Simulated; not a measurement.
# FeB2: the effect of functional

FeB2:

```
Fe B
1.0
     3.06517    0.00000    0.00000
    -1.53258    2.65451    0.00000
     0.00000    0.00000    3.05510
Fe B
1 2
Cartesian
  0.0000 0.0000 0.0000
  1.5326 0.8848 1.5275
  0.0000 1.7697 1.5275
```

The cell isn't the ideal one: volume scaled by 1.02.

Alike in all runs:

| Item | Value |
| --- | --- |
| Program | unnamed code |
| Task | single point |
| Potentials or basis | built-in PAW |
| k mesh | 10 × 10 × 9 |
| Occupations | fermi-dirac, width 0.05 eV |
| Spin | collinear spin, ferromagnetic start |
| Starting moments | [3.0, 0.0, 0.0] μB |

| functional | cutoff | pressure (GPa) | moment (μB) |
| --- | --- | --- | --- |
| r2SCAN | 500 eV (not typed: the program's choice for these potentials) | -7.9 | 3.24 |
| LDA | 420 eV (not typed: the program's choice for these potentials) | -30.9 | 1.92 |
| PBE | 420 eV (not typed: the program's choice for these potentials) | ? | ? |
| PBEsol | 420 eV (not typed: the program's choice for these potentials) | -21.0 | 2.36 |

Problem. What does the run with functional PBE give?

Solution. Pressure -14.4 GPa; moment 2.45 μB.

Caveats: a cell with one magnetic atom can't hold antiferromagnetic order, which such compounds often take; the PAW data sets come from PBE, with cores solved anew for the run's functional, which leaves a small shift of forces and pressure (some runs); the magnetic or orbital state may not be the lowest (some runs).

Wall times with 3 atoms in the input: PBEsol single point, 4.4 s; PBE single point, 5.3 s; LDA single point, 6.8 s; r2SCAN single point, 12 s. They ran on one thread of Intel Xeon at 2.3 GHz. Launch command: `dft run input.yaml --threads 1 --pin off --max-ram 3584MiB --backend cpu --events-out ev --progress --plain --runs-dir out`. The times give a sense of scale, and aren't a controlled comparison. The hosts were shared, and the program was a development build.
